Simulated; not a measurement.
# C2H9AlClP: a spread of methods and bases

How do the results and run time of C2H9AlClP respond when the settings are drawn wide?

Computed with an electronic-structure code, Gaussian basis. Level: the settings change from run to run.

## (1) The relaxed structure

An earlier PBE0-D4 in a triple-zeta def2 set relaxation fixed the geometry.

SMILES `[CH3][Al-]([CH3])([PH3+])[Cl]`, 14 atoms, charge 0, spin multiplicity 1.

Atoms are counted from 1 here; the program's logs count them from 0.

Bond lengths: C1–Al2 1.957 Å, C1–H6 1.095 Å, C1–H7 1.095 Å, C1–H8 1.094 Å, Al2–C3 1.957 Å, Al2–P4 2.555 Å, Al2–Cl5 2.159 Å, C3–H9 1.094 Å, C3–H10 1.095 Å, C3–H11 1.095 Å, P4–H12 1.412 Å, P4–H13 1.409 Å, P4–H14 1.409 Å. Angles: Al2–C1–H6 112.2°, Al2–C1–H7 110.1°, Al2–C1–H8 112.4°, H6–C1–H7 106.9°, H6–C1–H8 108.1°, H7–C1–H8 106.8°, C1–Al2–C3 123.2°, C1–Al2–P4 102.3°, C1–Al2–Cl5 115.2°, C3–Al2–P4 102.2°, C3–Al2–Cl5 115.2°, P4–Al2–Cl5 90.1°, Al2–C3–H9 112.4°, Al2–C3–H10 112.2°, Al2–C3–H11 110.1°, H9–C3–H10 108.1°, H9–C3–H11 106.8°, H10–C3–H11 106.9° and more.

## (2) B97/def2-mTZVP

This run has multiplicity 3, restricted open-shell orbitals, atoms shaken by 0.03 Å, the search for lower states set to full.

Contents of in.yaml:

```yaml
crystal:
  periodic: [false, false, false]
  atoms:
    - {symbol: C, position_ang: [-1.770369, 1.013142, 0.195659]}
    - {symbol: Al, position_ang: [0.187755, 0.661747, -0.247051]}
    - {symbol: C, position_ang: [1.538683, 0.834314, 0.995674]}
    - {symbol: P, position_ang: [0.033552, -1.863987, -0.666497]}
    - {symbol: Cl, position_ang: [0.706705, 1.013086, -2.259893]}
    - {symbol: H, position_ang: [-2.037844, 0.492036, 1.110299]}
    - {symbol: H, position_ang: [-1.860045, 2.097464, 0.287459]}
    - {symbol: H, position_ang: [-2.408984, 0.710233, -0.643750]}
    - {symbol: H, position_ang: [2.563786, 0.420023, 0.605601]}
    - {symbol: H, position_ang: [1.348159, 0.328227, 1.947937]}
    - {symbol: H, position_ang: [1.801997, 1.844607, 1.181637]}
    - {symbol: H, position_ang: [-0.227671, -2.905280, 0.231669]}
    - {symbol: H, position_ang: [1.250643, -2.415069, -1.215742]}
    - {symbol: H, position_ang: [-0.840404, -2.229932, -1.684880]}
basis:
  gaussian: {orbitals: def2-mTZVP}
magnetization: {spin_polarized: false, initial_magnetization: 2}
hamiltonian: {xc: {name: B97}}
scf: {lower_state_search: full}
output: {forces: true}
```

The run is started by

```bash
dft run in.yaml --threads 4 --pin off --events-out ev --progress --plain --max-ram 11315MiB
```

Output:

```text
Functional definition: B97
  name "B97"
  cite "Becke, J. Chem. Phys. 107, 8554 (1997) doi:10.1063/1.475007"
  parameter cx = 0.1943
  parameter cx0 = 0.8094
  parameter cx1 = 0.5073
  parameter cx2 = 0.7481
  parameter css0 = 0.1737
  parameter css1 = 2.3487
  parameter css2 = -2.4868
  parameter cos0 = 0.9454
  parameter cos1 = 0.7471
  parameter cos2 = -4.5961
  exchange = spin_sum(e_x_unif_s*poly(b97_u_x, cx0, cx1, cx2)) + cx*exact_x
  correlation = spin_sum(e_c_pw_same_spin*poly(b97_u_same, css0, css1, css2))
      + integral(e_c_pw_opposite_spin*poly(b97_u_opposite, cos0, cos1, cos2))
1229 factors; integrals over basis functions are off by at most 1.2e-3 eV
mean field evaluation 1: about -30603.1856 eV, gradient 8.0e1 eV
mean field evaluation 2: about -30603.3281 eV, gradient 8.0e1 eV
mean field evaluation 4: about -30614.9384 eV, gradient 3.0e1 eV
mean field evaluation 8: about -30621.4100 eV, gradient 7.3e0 eV
mean field evaluation 16: about -30621.8485 eV, gradient 5.8e-1 eV
mean field evaluation 32: about -30621.8516 eV, gradient 1.6e-5 eV
mean field evaluation 64: about -30621.7275 eV, gradient 1.3e0 eV
mean field evaluation 96: about -30608.2061 eV, gradient 6.8e1 eV
mean field evaluation 128: about -30621.4153 eV, gradient 4.3e0 eV
mean field evaluation 160: about -30382.2132 eV, gradient 3.0e2 eV
mean field evaluation 192: about -30394.7839 eV, gradient 2.7e2 eV
mean field evaluation 224: about -30406.4866 eV, gradient 2.6e2 eV
mean field evaluation 256: about -30366.2253 eV, gradient 3.1e2 eV
mean field evaluation 288: about -30366.6756 eV, gradient 2.7e2 eV
mean field evaluation 320: about -30456.4258 eV, gradient 8.6e1 eV
mean field evaluation 352: about -30621.8515 eV, gradient 2.8e-2 eV
mean field evaluation 384: about -30621.6922 eV, gradient 1.2e0 eV
mean field evaluation 416: about -30621.8516 eV, gradient 4.7e-6 eV
mean field evaluation 448: about -30621.8516 eV, gradient 4.4e-3 eV
mean field evaluation 480: about -30564.3092 eV, gradient 1.2e2 eV
mean field -30621.85158548 eV, -1125.3322895299 hartree, gradient 3.6e-6 eV, S^2 2.000000; 17 other end points of the search recorded, 0 dependent functions left out
the calculation of the forces begins
reference -30621.85162648 eV, -1125.3322910365 hartree; 34, 32 occupied and 97, 99 virtual orbitals, 1229 factors
Total energy: -30621.85162648 eV, -1125.3322910365 hartree
Atom 0 at    -1.770369     1.013142     0.195659 Å, force    -1.222594     0.052367    -0.460339 eV/Å
Atom 1 at     0.187755     0.661747    -0.247051 Å, force    -0.620947    -1.641243    -0.898940 eV/Å
Atom 2 at     1.538683     0.834314     0.995674 Å, force     2.935925    -1.190573     0.523351 eV/Å
Atom 3 at     0.033552    -1.863987    -0.666497 Å, force    -2.272064     1.412795     0.414570 eV/Å
Atom 4 at     0.706705     1.013086    -2.259893 Å, force    -0.025731     0.629109    -0.883538 eV/Å
Atom 5 at    -2.037844     0.492036     1.110299 Å, force     0.161206    -0.101350     0.020887 eV/Å
Atom 6 at    -1.860045     2.097464     0.287459 Å, force     0.381719     0.431425     0.187105 eV/Å
Atom 7 at    -2.408984     0.710233    -0.643750 Å, force     0.267043    -0.274778     0.169046 eV/Å
Atom 8 at     2.563786     0.420023     0.605601 Å, force    -1.778286     0.365370     0.438125 eV/Å
Atom 9 at     1.348159     0.328227     1.947937 Å, force     0.016704     0.141950     0.062348 eV/Å
Atom 10 at     1.801997     1.844607     1.181637 Å, force     0.162893     1.305969     0.595236 eV/Å
Atom 11 at    -0.227671    -2.905280     0.231669 Å, force     0.460321    -0.597683     0.807910 eV/Å
Atom 12 at     1.250643    -2.415069    -1.215742 Å, force     1.679266    -0.871302    -0.465904 eV/Å
Atom 13 at    -0.840404    -2.229932    -1.684880 Å, force    -0.145455     0.337944    -0.509858 eV/Å
Dipole moment:    -0.371324     0.247708     0.408832 e Å
```

Run time: 66 s. Hardware: 4 threads of Arm Neoverse V2, shared host; peak memory 0.65 GiB.

Largest force 3.211 eV/Å, dipole 2.91 D.

## (3) BLYP/def2-TZVPP

Contents of in.yaml:

```yaml
crystal:
  periodic: [false, false, false]
  atoms:
    - {symbol: C, position_ang: [-1.761865, 1.021123, 0.207611]}
    - {symbol: Al, position_ang: [0.101371, 0.644001, -0.255635]}
    - {symbol: C, position_ang: [1.578050, 0.813501, 1.016861]}
    - {symbol: P, position_ang: [0.052501, -1.871926, -0.696556]}
    - {symbol: Cl, position_ang: [0.623757, 0.997906, -2.320531]}
    - {symbol: H, position_ang: [-2.054567, 0.558057, 1.155439]}
    - {symbol: H, position_ang: [-1.910513, 2.100453, 0.321225]}
    - {symbol: H, position_ang: [-2.460097, 0.684763, -0.563900]}
    - {symbol: H, position_ang: [2.506562, 0.376215, 0.639306]}
    - {symbol: H, position_ang: [1.349962, 0.346115, 1.980195]}
    - {symbol: H, position_ang: [1.783566, 1.870767, 1.216603]}
    - {symbol: H, position_ang: [-0.241098, -2.872291, 0.255924]}
    - {symbol: H, position_ang: [1.246594, -2.413126, -1.211557]}
    - {symbol: H, position_ang: [-0.827124, -2.284962, -1.716186]}
basis:
  gaussian: {orbitals: def2-TZVPP}
hamiltonian: {xc: {name: BLYP}}
```

Launched as before.

Output:

```text
Functional definition: BLYP
  name "BLYP"
  cite "Becke, Phys. Rev. A 38, 3098 (1988) doi:10.1103/PhysRevA.38.3098"
  cite "Lee, Yang & Parr, Phys. Rev. B 37, 785 (1988) doi:10.1103/PhysRevB.37.785"
  parameter beta = 0.0042
  parameter a = 0.04918
  parameter b = 0.132
  parameter c = 0.2533
  parameter d = 0.349
  exchange = b88_x(beta = beta)
  correlation = lyp_c(a = a, b = b, c = c, d = d)
1741 factors; their error is unknown
mean field evaluation 1: about -30610.5112 eV, gradient 9.6e1 eV
mean field evaluation 2: about -30551.7126 eV, gradient 1.5e2 eV
mean field evaluation 4: about -30631.3202 eV, gradient 1.5e1 eV
mean field evaluation 8: about -30631.8267 eV, gradient 1.3e-1 eV
mean field evaluation 16: about -30631.7857 eV, gradient 5.1e-4 eV
mean field -30631.78567671 eV, -1125.6973606490 hartree, gradient 1.9e-5 eV, S^2 0.000000; 0 other end points of the search recorded, 0 dependent functions left out
reference -30631.78615637 eV, -1125.6973782764 hartree; 33, 33 occupied and 281, 281 virtual orbitals, 1741 factors
Total energy: -30631.78615637 eV, -1125.6973782764 hartree
```

It took 2.6 s on 4 threads of Arm Neoverse V2, shared host; peak memory 0.53 GiB.

## (4) r2SCAN50/def2-SVP

This run has finite nuclei.

Edit in.yaml of step 3 so:

```diff
@@ -18,3 +18,4 @@
 basis:
-  gaussian: {orbitals: def2-TZVPP}
-hamiltonian: {xc: {name: BLYP}}
+  gaussian: {orbitals: def2-SVP, nuclear_model: gaussian}
+hamiltonian: {xc: {name: r2SCAN50}}
+output: {forces: true}
```

Launched as before.

Output:

```text
Functional definition: r2SCAN50
  name "r2SCAN50"
  cite "Bursch, Neugebauer, Ehlert & Grimme, J. Chem. Phys. 156, 134105 (2022) doi:10.1063/5.0086040"
  cite "Furness, Kaplan, Ning, Perdew & Sun, J. Phys. Chem. Lett. 11, 8208 (2020) doi:10.1021/acs.jpclett.0c02405"
  cite "Furness, Kaplan, Ning, Perdew & Sun, J. Phys. Chem. Lett. 11, 9248 (2020) doi:10.1021/acs.jpclett.0c03077"
  parent r2scan
  parameter a = 0.5
  parameter k0 = 0.174
  parameter k1 = 0.065
  parameter a1 = 4.9479
  exchange = (1 - a)*r2scan_x(k0 = k0, k1 = k1, a1 = a1) + a*exact_x
  correlation = r2scan_c
1240 factors; integrals over basis functions are off by at most 1.2e-3 eV
mean field evaluation 1: about -30610.8579 eV, gradient 4.8e1 eV
mean field evaluation 2: about -30613.0142 eV, gradient 3.7e1 eV
mean field evaluation 4: about -30616.5575 eV, gradient 1.9e0 eV
mean field evaluation 8: about -30616.9707 eV, gradient 8.6e-2 eV
mean field evaluation 16: about -30616.9707 eV, gradient 9.8e-6 eV
mean field -30616.97068360 eV, -1125.1529196942 hartree, gradient 1.0e-5 eV, S^2 0.000000; 0 other end points of the search recorded, 0 dependent functions left out
the calculation of the forces begins
reference -30616.97069078 eV, -1125.1529199581 hartree; 33, 33 occupied and 94, 94 virtual orbitals, 1240 factors
Total energy: -30616.97069078 eV, -1125.1529199581 hartree
Atom 0 at    -1.761865     1.021123     0.207611 Å, force     0.131163    -0.050762    -0.024471 eV/Å
Atom 1 at     0.101371     0.644001    -0.255635 Å, force     0.002863     0.111453     0.017230 eV/Å
Atom 2 at     1.578050     0.813501     1.016861 Å, force    -0.110611    -0.035985    -0.083130 eV/Å
Atom 3 at     0.052501    -1.871926    -0.696556 Å, force    -0.003776    -0.265359    -0.052228 eV/Å
Atom 4 at     0.623757     0.997906    -2.320531 Å, force    -0.019439    -0.023103     0.074453 eV/Å
Atom 5 at    -2.054567     0.558057     1.155439 Å, force    -0.011498     0.019074    -0.010891 eV/Å
Atom 6 at    -1.910513     2.100453     0.321225 Å, force    -0.005189    -0.025506     0.002369 eV/Å
Atom 7 at    -2.460097     0.684763    -0.563900 Å, force    -0.003470     0.013298     0.010821 eV/Å
Atom 8 at     2.506562     0.376215     0.639306 Å, force    -0.000274     0.013187     0.011651 eV/Å
Atom 9 at     1.349962     0.346115     1.980195 Å, force     0.017336     0.017351    -0.003848 eV/Å
Atom 10 at     1.783566     1.870767     1.216603 Å, force     0.000493    -0.025718     0.003724 eV/Å
Atom 11 at    -0.241098    -2.872291     0.255924 Å, force     0.018314     0.111654    -0.046572 eV/Å
Atom 12 at     1.246594    -2.413126    -1.211557 Å, force    -0.062597     0.073489     0.037078 eV/Å
Atom 13 at    -0.827124    -2.284962    -1.716186 Å, force     0.046685     0.066928     0.063815 eV/Å
Dipole moment:    -0.127683    -0.929357     0.289367 e Å
```

It took 3.2 s on 4 threads of Arm Neoverse V2, shared host; peak memory 0.53 GiB.

Largest force 0.270 eV/Å, dipole 4.72 D.

## (5) RPBE/aug-pcseg-2

Set apart from the defaults: coordinates scaled by 1.12.

Contents of in.yaml:

```yaml
crystal:
  periodic: [false, false, false]
  atoms:
    - {symbol: C, position_ang: [-1.973289, 1.143658, 0.232525]}
    - {symbol: Al, position_ang: [0.113535, 0.721281, -0.286311]}
    - {symbol: C, position_ang: [1.767416, 0.911121, 1.138885]}
    - {symbol: P, position_ang: [0.058802, -2.096557, -0.780143]}
    - {symbol: Cl, position_ang: [0.698608, 1.117655, -2.598994]}
    - {symbol: H, position_ang: [-2.301115, 0.625024, 1.294092]}
    - {symbol: H, position_ang: [-2.139774, 2.352508, 0.359772]}
    - {symbol: H, position_ang: [-2.755309, 0.766935, -0.631568]}
    - {symbol: H, position_ang: [2.807349, 0.421361, 0.716023]}
    - {symbol: H, position_ang: [1.511957, 0.387648, 2.217819]}
    - {symbol: H, position_ang: [1.997594, 2.095259, 1.362596]}
    - {symbol: H, position_ang: [-0.270029, -3.216965, 0.286635]}
    - {symbol: H, position_ang: [1.396186, -2.702701, -1.356944]}
    - {symbol: H, position_ang: [-0.926379, -2.559157, -1.922128]}
basis:
  gaussian: {orbitals: aug-pcseg-2}
hamiltonian: {xc: {name: RPBE}}
```

The command is unchanged.

Output:

```text
Functional definition: RPBE
  name "RPBE"
  cite "Hammer, Hansen & Nørskov, Phys. Rev. B 59, 7413 (1999) doi:10.1103/PhysRevB.59.7413"
  cite "Perdew, Burke & Ernzerhof, Phys. Rev. Lett. 77, 3865 (1996) doi:10.1103/PhysRevLett.77.3865"
  parameter kappa = 0.804
  parameter beta = 0.06672455060314922
  exchange = rpbe_x(kappa = kappa, mu = beta*pi^2/3)
  correlation = pbe_c(beta = beta)
1917 factors; their error is unknown
mean field evaluation 1: about -30611.3125 eV, gradient 8.4e1 eV
mean field evaluation 2: about -30547.9215 eV, gradient 1.3e2 eV
mean field evaluation 4: about -30628.4607 eV, gradient 1.6e1 eV
mean field evaluation 8: about -30629.1718 eV, gradient 1.7e-1 eV
mean field evaluation 16: about -30629.1077 eV, gradient 1.9e-3 eV
mean field -30629.10765995 eV, -1125.5989453484 hartree, gradient 7.2e-5 eV, S^2 0.000000; 0 other end points of the search recorded, 0 dependent functions left out
reference -30629.10776243 eV, -1125.5989491143 hartree; 33, 33 occupied and 416, 416 virtual orbitals, 1917 factors
Total energy: -30629.10776243 eV, -1125.5989491143 hartree
```

Wall time 6.5 s (4 threads of Arm Neoverse V2, shared host); peak memory 1 GiB.

## (6) CAM-B3LYP/x2c-TZVPPall

Options: unrestricted orbitals.

Contents of in.yaml:

```yaml
crystal:
  periodic: [false, false, false]
  atoms:
    - {symbol: C, position_ang: [-1.761865, 1.021123, 0.207611]}
    - {symbol: Al, position_ang: [0.101371, 0.644001, -0.255635]}
    - {symbol: C, position_ang: [1.578050, 0.813501, 1.016861]}
    - {symbol: P, position_ang: [0.052501, -1.871926, -0.696556]}
    - {symbol: Cl, position_ang: [0.623757, 0.997906, -2.320531]}
    - {symbol: H, position_ang: [-2.054567, 0.558057, 1.155439]}
    - {symbol: H, position_ang: [-1.910513, 2.100453, 0.321225]}
    - {symbol: H, position_ang: [-2.460097, 0.684763, -0.563900]}
    - {symbol: H, position_ang: [2.506562, 0.376215, 0.639306]}
    - {symbol: H, position_ang: [1.349962, 0.346115, 1.980195]}
    - {symbol: H, position_ang: [1.783566, 1.870767, 1.216603]}
    - {symbol: H, position_ang: [-0.241098, -2.872291, 0.255924]}
    - {symbol: H, position_ang: [1.246594, -2.413126, -1.211557]}
    - {symbol: H, position_ang: [-0.827124, -2.284962, -1.716186]}
basis:
  gaussian: {orbitals: x2c-TZVPPall}
magnetization: {spin_polarized: true, initial_magnetization: 0}
hamiltonian: {xc: {name: CAM-B3LYP}}
```

Same command.

Output:

```text
Functional definition: CAM-B3LYP
  name "CAM-B3LYP"
  cite "Yanai, Tew & Handy, Chem. Phys. Lett. 393, 51 (2004) doi:10.1016/j.cplett.2004.06.011"
  cite "Iikura, Tsuneda, Yanai & Hirao, J. Chem. Phys. 115, 3540 (2001) doi:10.1063/1.1383587"
  cite "Becke, Phys. Rev. A 38, 3098 (1988) doi:10.1103/PhysRevA.38.3098"
  cite "Lee, Yang & Parr, Phys. Rev. B 37, 785 (1988) doi:10.1103/PhysRevB.37.785"
  cite "Vosko, Wilk & Nusair, Can. J. Phys. 58, 1200 (1980) doi:10.1139/p80-159"
  parameter alpha = 0.19
  parameter beta = 0.46
  parameter omega = 0.33/bohr
  parameter ac = 0.81
  # Exact exchange under (alpha + beta erf(omega r))/r, Becke's under what is left of 1/r.
  exchange = (1 - alpha - beta)*b88_x + beta*b88_x_sr(omega) + alpha*exact_x + beta*exact_x_lr(omega)
  correlation = (1 - ac)*vwn5_c + ac*lyp_c
1773 factors; their error is unknown
436 factors; integrals over basis functions are off by at most 1.2e-5 eV
mean field evaluation 1: about -30697.5313 eV, gradient 4.6e1 eV
mean field evaluation 2: about -30698.6245 eV, gradient 4.1e1 eV
mean field evaluation 4: about -30706.8406 eV, gradient 1.3e0 eV
mean field evaluation 8: about -30706.8912 eV, gradient 2.7e-1 eV
mean field evaluation 16: about -30706.8913 eV, gradient 2.3e-5 eV
mean field -30706.89133507 eV, -1128.4574426853 hartree, gradient 2.3e-5 eV, S^2 0.000000; 0 other end points of the search recorded, 0 dependent functions left out
reference -30706.89150783 eV, -1128.4574490340 hartree; 33, 33 occupied and 281, 281 virtual orbitals, 1773 factors
Total energy: -30706.89150783 eV, -1128.4574490340 hartree
Relativity: scalar
```

Run time: 9.5 s. Hardware: 4 threads of Arm Neoverse V2, shared host; peak memory 1.7 GiB.

⟨S²⟩ 0.000.

## (7) r2SCAN/def2-TZVPP

Set apart from the defaults: coordinates scaled by 1.12, density fitting with cc-pVTZ-jkfit, D3(BJ) with three-body dispersion.

Contents of in.yaml:

```yaml
crystal:
  periodic: [false, false, false]
  atoms:
    - {symbol: C, position_ang: [-1.973289, 1.143658, 0.232525]}
    - {symbol: Al, position_ang: [0.113535, 0.721281, -0.286311]}
    - {symbol: C, position_ang: [1.767416, 0.911121, 1.138885]}
    - {symbol: P, position_ang: [0.058802, -2.096557, -0.780143]}
    - {symbol: Cl, position_ang: [0.698608, 1.117655, -2.598994]}
    - {symbol: H, position_ang: [-2.301115, 0.625024, 1.294092]}
    - {symbol: H, position_ang: [-2.139774, 2.352508, 0.359772]}
    - {symbol: H, position_ang: [-2.755309, 0.766935, -0.631568]}
    - {symbol: H, position_ang: [2.807349, 0.421361, 0.716023]}
    - {symbol: H, position_ang: [1.511957, 0.387648, 2.217819]}
    - {symbol: H, position_ang: [1.997594, 2.095259, 1.362596]}
    - {symbol: H, position_ang: [-0.270029, -3.216965, 0.286635]}
    - {symbol: H, position_ang: [1.396186, -2.702701, -1.356944]}
    - {symbol: H, position_ang: [-0.926379, -2.559157, -1.922128]}
basis:
  gaussian: {orbitals: def2-TZVPP, fitting: {mean_field: cc-pVTZ-jkfit}}
hamiltonian: {xc: {name: r2SCAN}, dispersion: d3bjatm}
output: {forces: true}
```

The command is unchanged.

Output:

```text
Functional definition: r2SCAN
  name "r2SCAN"
  cite "Furness, Kaplan, Ning, Perdew & Sun, J. Phys. Chem. Lett. 11, 8208 (2020) doi:10.1021/acs.jpclett.0c02405"
  cite "Furness, Kaplan, Ning, Perdew & Sun, J. Phys. Chem. Lett. 11, 9248 (2020) doi:10.1021/acs.jpclett.0c03077"
  parent r2scan
  parameter k0 = 0.174
  parameter k1 = 0.065
  parameter a1 = 4.9479
  exchange = r2scan_x(k0 = k0, k1 = k1, a1 = a1)
  correlation = r2scan_c
791 factors; integrals over basis functions are off by at most 1.4e0 eV
mean field evaluation 1: about -30613.8139 eV, gradient 7.2e1 eV
mean field evaluation 2: about -30585.2965 eV, gradient 1.1e2 eV
mean field evaluation 4: about -30626.5484 eV, gradient 8.9e0 eV
mean field evaluation 8: about -30626.7588 eV, gradient 3.0e-1 eV
mean field evaluation 16: about -30626.7590 eV, gradient 1.7e-4 eV
mean field -30626.75899547 eV, -1125.5126335207 hartree, gradient 1.7e-5 eV, S^2 0.000000; 0 other end points of the search recorded, 0 dependent functions left out
the calculation of the forces begins
reference -30626.75901186 eV, -1125.5126341231 hartree; 33, 33 occupied and 281, 281 virtual orbitals, 791 factors
Total energy: -30626.85442931 eV, -1125.5161406496 hartree
Atom 0 at    -1.973289     1.143658     0.232525 Å, force    -1.019000     0.289022     0.214274 eV/Å
Atom 1 at     0.113535     0.721281    -0.286311 Å, force     0.046397     0.497615    -0.062710 eV/Å
Atom 2 at     1.767416     0.911121     1.138885 Å, force     0.835148     0.173253     0.663450 eV/Å
Atom 3 at     0.058802    -2.096557    -0.780143 Å, force     0.062225    -2.406109    -0.866248 eV/Å
Atom 4 at     0.698608     1.117655    -2.598994 Å, force    -0.540586    -0.448507     2.115767 eV/Å
Atom 5 at    -2.301115     0.625024     1.294092 Å, force     0.830151     1.281189    -2.651673 eV/Å
Atom 6 at    -2.139774     2.352508     0.359772 Å, force     0.434500    -3.012726    -0.321083 eV/Å
Atom 7 at    -2.755309     0.766935    -0.631568 Å, force     1.970005     0.936281     2.168665 eV/Å
Atom 8 at     2.807349     0.421361     0.716023 Å, force    -2.617428     1.220927     1.057716 eV/Å
Atom 9 at     1.511957     0.387648     2.217819 Å, force     0.626492     1.294721    -2.700555 eV/Å
Atom 10 at     1.997594     2.095259     1.362596 Å, force    -0.589182    -2.948939    -0.570030 eV/Å
Atom 11 at    -0.270029    -3.216965     0.286635 Å, force     0.524775     1.659647    -1.734861 eV/Å
Atom 12 at     1.396186    -2.702701    -1.356944 Å, force    -2.163315     0.848038     0.885757 eV/Å
Atom 13 at    -0.926379    -2.559157    -1.922128 Å, force     1.599817     0.615590     1.801532 eV/Å
Dipole moment:    -0.160257    -0.897550     0.431819 e Å
```

It took 4.4 s on 4 threads of Arm Neoverse V2, shared host; peak memory 0.53 GiB.

Largest force 3.076 eV/Å, dipole 4.85 D.

[end of part 1 of 2]
